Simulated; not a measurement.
**Sc: stress in a strained cell**

Aim: deform Sc (zz strain of -2 %) and compute stress, forces and field gradients with LAPW, PAW and all-electron datasets made for the crystal.

Method: DFT PBEsol, scalar-relativistic.

**1. The starting structure**

The structure is cubic, space group Fm-3m (No. 225). Conventional cell: a = 4.541 Å, b = 4.541 Å, c = 4.541 Å, α = 90.00°, β = 90.00°, γ = 90.00°. Sc (site symmetry m-3m) has 12 Sc at 3.21 Å as nearest neighbours.

As a file:

```xyz
1
Lattice="0.0000 2.2705 2.2705 2.2705 0.0000 2.2705 2.2705 2.2705 0.0000" Properties=species:S:1:pos:R:3 pbc="T T T"
Sc    0.0000    0.0000    0.0000
```

**2. The deformed structure**

Space group Fm-3m before, I4/mmm after.

**3. Full-potential LAPW**

Input file input.yaml:

```yaml
crystal:
  lattice:
    - [0.0, 2.2705, 2.22509]
    - [2.2705, 0.0, 2.22509]
    - [2.2705, 2.2705, 0.0]
  atoms:
    - { symbol: Sc, position: [0.0, 0.0, 0.0] }
kpoints:
  mp_grid: { grid: [12, 12, 12] }
  band_path:
    path:
      - [0.0, 0.0, 0.0]
      - [0.0, 0.5, 0.5]
      - [0.25, 0.75, 0.5]
      - [0.0, 0.5, 0.0]
      - [0.0, 0.0, 0.0]
      - [0.5, 0.5, 0.0]
      - [0.3801541025, 0.6198458975, 0.0]
      - [-0.3801541025, 0.3801541025, 0.0]
      - [0.0, 0.0, 0.0]
    npoints: 5
scf:
  occupations: { method: fermi_dirac, width: 0.03 }
hamiltonian:
  xc: pbesol
  pseudopotentials: { kind: all_electron, lapw: { basis_error: 0.00025 } }
output:
  forces: true
  stress: true
  eigenvalues: true
```

Started as:

```bash
dft run input.yaml --threads 1 --pin off --max-ram 3072MiB --backend cpu --events-out ev --progress --plain --runs-dir out
```

Standard output (excerpt; [...] marks lines left out):

```text
LAPW: plane waves up to 7.318 Å⁻¹, error target 2.5e-4 eV per atom; small_component_spin mean_spin; Sc in spheres of 1.590 Å, 11 of its electrons in bands, Dirac shells []
[...]
Pseudopotentials: kind: all_electron
Pseudopotential: Sc, LAPW, valence charge 11, Koelling and Harmon's equation, gaussian nucleus
Functional definition: PBEsol
[...]
Crystal: 1 atoms, lattice volume = 22.941 Å³
Basis set: ecut = 204.0538707802016 eV, 161 PW (Γ), exchange–correlation at level 2
Bands: 10, of which v1, the nominal top of the filled ones, is band 6 counted from 1 (5 counted from 0)
Symmetry: 16 space group operations
Space group: I4/mmm (ITA 139), of the structure as read, at distance tolerance 2.8e-5 Å
k-points: 163 of 1728
[...]
SCF iter   1: F=—  HF=-20771.121776 eV  |F-HF|=—  |Δ(HF+E_count)|=         —  Δρ=1.06e-2  dr2=2.47e-2  ethr=2.22e-4  ⟨swp⟩=3.0  Hψ=12353  notcnv=0
[...]
SCF iter   5: F=-20771.077236 eV  HF=-20771.077236 eV  |F-HF|=5.45e-8  |Δ(HF+E_count)|=   7.82e-7  Δρ=1.07e-5  dr2=2.21e-8  ethr=2.66e-8  ⟨swp⟩=2.0  Hψ=4683  notcnv=0
[...]
NSCF: frozen V_eff on 41 k-points
SCF converged after 5 iterations
Free energy (F): -20771.077236 eV
[...]
E sigma→0 (E₀):  -20771.074655 eV
Entropy (-TS):   -0.005162 eV (-5.162 meV/atom)
Fermi energy:    10.390878 eV
[...]
--- Forces (eV/Å), atoms counted from 1 ---
  atom   1  Sc     0.00000000     0.00000000     0.00000000
[...]
--- Stress (GPa, compression-positive) ---
        1.404893       0.000000       0.000000
        0.000000       1.404893       0.000000
        0.000000       0.000000       2.047504
  P = ⅓ Tr σ = 1.6191 GPa (16.191 kbar)
--- Band table (eV; the first three rows and the last of 163) ---
  k-point 0: bands = ["-38.6481", "-17.1015", "-17.1015", "-17.1005", "5.0668", "12.0194", "12.0194", "12.1572", "13.5005", "13.6653"]
[...]
```

Wall time 4.9 s (1 thread of Intel Xeon 6975P-C (Granite Rapids), shared host); peak memory 0.32 GiB.

This run gives: pressure 1.62 GPa; no gap.

**4. PAW with frozen cores**

Input file input.yaml:

```yaml
crystal:
  lattice:
    - [0.0, 2.2705, 2.22509]
    - [2.2705, 0.0, 2.22509]
    - [2.2705, 2.2705, 0.0]
  atoms:
    - { symbol: Sc, position: [0.0, 0.0, 0.0] }
kpoints:
  mp_grid: { grid: [12, 12, 12] }
scf:
  occupations: { method: fermi_dirac, width: 0.03 }
hamiltonian:
  xc: pbesol
  pseudopotentials: { kind: paw }
output:
  forces: true
  stress: true
  eigenvalues: true
  efg: { contact_densities: true }
  write_density: true
  write_potential: true
  elf: true
  volumetric_format: npy
```

Started as:

```bash
dft run input.yaml --threads 1 --pin off --max-ram 3072MiB --backend cpu --events-out ev --progress --plain --runs-dir out
```

Standard output (excerpt; [...] marks lines left out):

```text
[...]
Pseudopotentials: kind: paw
Pseudopotential: Sc, paw, valence charge 11, recommended cutoff 420 eV (normal)
[... 1 set-up line as earlier in the session ...]
[...]
Crystal: 1 atoms, lattice volume = 22.941 Å³
Basis set: ecut = 420 eV, 459 PW (Γ), exchange–correlation on 48×48×48 points (8 copies of the dense FFT grid, shifted against one another)
Bands: 10, of which v1, the nominal top of the filled ones, is band 6 counted from 1 (5 counted from 0)
[... 2 set-up lines as earlier in the session ...]
k-points: 163 of 1728
[...]
SCF iter   1: F=—  HF=-2111.322723 eV  |F-HF|=—  |Δ(HF+E_count)|=         —  Δρ=3.75e-3  dr2=2.40e-3  ethr=1.77e-3  ⟨swp⟩=4.4  Hψ=8506  notcnv=0
[...]
SCF iter   6: F=-2111.321522 eV  HF=-2111.321522 eV  |F-HF|=3.18e-12  |Δ(HF+E_count)|=  9.45e-10  Δρ=3.67e-7  dr2=8.50e-12  ethr=4.76e-11  ⟨swp⟩=4.2  Hψ=6992  notcnv=0
[...]
SCF converged after 6 iterations
Free energy (F): -2111.321522 eV
[...]
E sigma→0 (E₀):  -2111.318947 eV
Entropy (-TS):   -0.005151 eV (-5.151 meV/atom)
Fermi energy:    10.056356 eV
[...]
--- Forces (eV/Å), atoms counted from 1 ---
  atom   1  Sc    -0.00000000     0.00000000    -0.00000000
[...]
--- Stress (GPa, compression-positive) ---
        1.407087       0.000000       0.000000
        0.000000       1.407087       0.000000
        0.000000       0.000000       2.050267
  P = ⅓ Tr σ = 1.6215 GPa (16.215 kbar)
--- PAW observables at the nuclei: V_zz in 10²¹ V/m², potentials from the cell's mean, atoms counted from 1 ---
  atom   1  Sc V_zz =    +0.075216   η = 0.0000   by run symmetry: allowed
            electrostatic potential = -2369.302951 V   contact ρ = 48433.546228 e/Å³
--- Band table (eV; the first three rows and the last of 163) ---
  k-point 0: bands = ["-38.9811", "-17.4363", "-17.4363", "-17.4353", "4.7320", "11.6857", "11.6857", "11.8235", "13.1672", "13.3321"]
[...]
```

Wall time 2.1 s (1 thread of Intel Xeon 6975P-C (Granite Rapids), shared host); peak memory 0.4 GiB.

Result: pressure 1.62 GPa; no gap; Vzz Sc 0.08 (η = 0.00) (10²¹ V/m²).

The fields are shown in the conventional cell of this run's space group, carried over from its grid by interpolation.

Density in a lattice plane of the grid's cell (edges 3.21 and 4.45 Å, at 0.000 of the third edge), which holds Sc.

Ten even steps from '0' (0.12 e/Å³) to '9' (7.43 e/Å³):
```
997420000000002479
764210000000001246
321100000000000112
000000000000000000
000000000000000000
000000000000000000
000000000000000000
000000000000000000
000000000000000000
000000000000000000
000000000000000000
000000000000000000
000000000000000000
000000000000000000
000000000000000000
000000000000000000
321100000000000112
764210000000001246
997420000000002479
998520000000002589
```
Columns run along the first of these edges and rows up along the second, over one cell in 18 and 20 even steps from the bottom left corner. Atoms in the plane (fractional): Sc at (0.00, 0.00).

ELF in the same plane.

Ten even steps from '0' (0.00) to '9' (0.77):
```
247974112321147974
889863123532136898
887531235653213578
543212357875321234
111123578887532111
222345677877654322
555666666666666655
888776655555667788
999876543334567899
999876443334467899
999876543334567899
888776655555667788
555666666666666655
222345677877654322
111123578887532111
543212357875321234
887531235653213578
889863123532136898
247974112321147974
016985212321258961
```
Columns run along the first of these edges and rows up along the second, over one cell in 18 and 20 even steps from the bottom left corner. Atoms in the plane (fractional): Sc at (0.00, 0.00).

Both are smooth fields of the valence electrons: close to the nuclei they are not physical.

Outside the cores ELF peaks at 0.77 between the atoms, 2.2 Å from Sc.

**5. All-electron PAW on datasets made for the crystal**

input.yaml: that of step 4 with these lines changed.

```diff
@@ -13,3 +13,3 @@
   xc: pbesol
-  pseudopotentials: { kind: paw }
+  pseudopotentials: { kind: all_electron, datasets: crystal }
 output:
@@ -19,5 +19 @@
   efg: { contact_densities: true }
-  write_density: true
-  write_potential: true
-  elf: true
-  volumetric_format: npy
```

Started as:

```bash
dft run input.yaml --threads 1 --pin off --max-ram 3072MiB --backend cpu --events-out ev --progress --plain --runs-dir out
```

Standard output (excerpt; [...] marks lines left out):

```text
[...]
band count auto-derived: 11 (N_el = 11.0; filled up to band 6; 10 by the electrons, moments and atoms)
[...]
[... 1 set-up line as earlier in the session ...]
Pseudopotential: Sc, paw, valence charge 11, recommended cutoff 220 eV (normal), Koelling and Harmon's equation, gaussian nucleus
[... 1 set-up line as earlier in the session ...]
[...]
Crystal: 1 atoms, lattice volume = 22.941 Å³
Basis set: ecut = 220 eV, 169 PW (Γ), exchange–correlation on 32×32×32 points (8 copies of the dense FFT grid, shifted against one another)
Bands: 11, of which v1, the nominal top of the filled ones, is band 6 counted from 1 (5 counted from 0)
[... 2 set-up lines as earlier in the session ...]
k-points: 163 of 1728
[...]
In the spheres:  the bands' charges fall short by 4.7e-7 e at most (sound up to 1e-3)
Fermi energy:    10.390769 eV
[...]
  The terms above E_closure are by the made datasets' own strengths, without shells solved beside the bands.
--- Forces (eV/Å), atoms counted from 1 ---
  atom   1  Sc     0.00000000     0.00000000    -0.00000000
[...]
--- Stress (GPa, compression-positive) ---
        1.404349       0.000000       0.000000
        0.000000       1.404349       0.000000
        0.000000       0.000000       2.046818
  P = ⅓ Tr σ = 1.6185 GPa (16.185 kbar)
--- PAW observables at the nuclei: V_zz in 10²¹ V/m², potentials from the cell's mean, atoms counted from 1 ---
  atom   1  Sc V_zz =    +0.077295   η = 0.0000   by run symmetry: allowed
            electrostatic potential = -2367.911073 V   contact ρ = 48478.924456 e/Å³
--- Band table (eV; the first three rows and the last of 163) ---
  k-point 0: bands = ["-38.6485", "-17.1018", "-17.1018", "-17.1009", "5.0668", "12.0191", "12.0191", "12.1570", "13.5002"]
[...]
```

Wall time 3.8 s (1 thread of Intel Xeon 6975P-C (Granite Rapids), shared host); peak memory 0.35 GiB.

This run gives: pressure 1.62 GPa; no gap; Vzz Sc 0.08 (η = 0.00) (10²¹ V/m²).

**6. Side by side**

Stress (GPa, compression positive):

| method | xx | yy | zz | yz | xz | xy |
| --- | --- | --- | --- | --- | --- | --- |
| LAPW | 1.40 | 1.40 | 2.05 | 0.00 | 0.00 | 0.00 |
| PAW | 1.41 | 1.41 | 2.05 | 0.00 | 0.00 | 0.00 |
| crystal datasets | 1.40 | 1.40 | 2.05 | 0.00 | 0.00 | 0.00 |

| method | pressure (GPa) | Vzz Sc (10²¹ V/m²) | SCF cycles, all passes |
| --- | --- | --- | --- |
| LAPW | 1.62 | – | 5 |
| PAW | 1.62 | 0.08 | 6 |
| crystal datasets | 1.62 | 0.08 | 7 |

**7. Summary of results**

| quantity | value |
| --- | --- |
| pressure | LAPW 1.62, PAW 1.62, crystal datasets 1.62 GPa |
| largest shear or deviatoric stress (LAPW) | 0.43 GPa |

The largest part of the stress beyond the pressure is 0.43 GPa in size, in the zz component. No run of the undeformed cell stands beside it, so the pressure holds what the given cell had before the change. PAW: stress within 0.01 GPa of LAPW. Crystal datasets: stress within 0.01 GPa of LAPW.
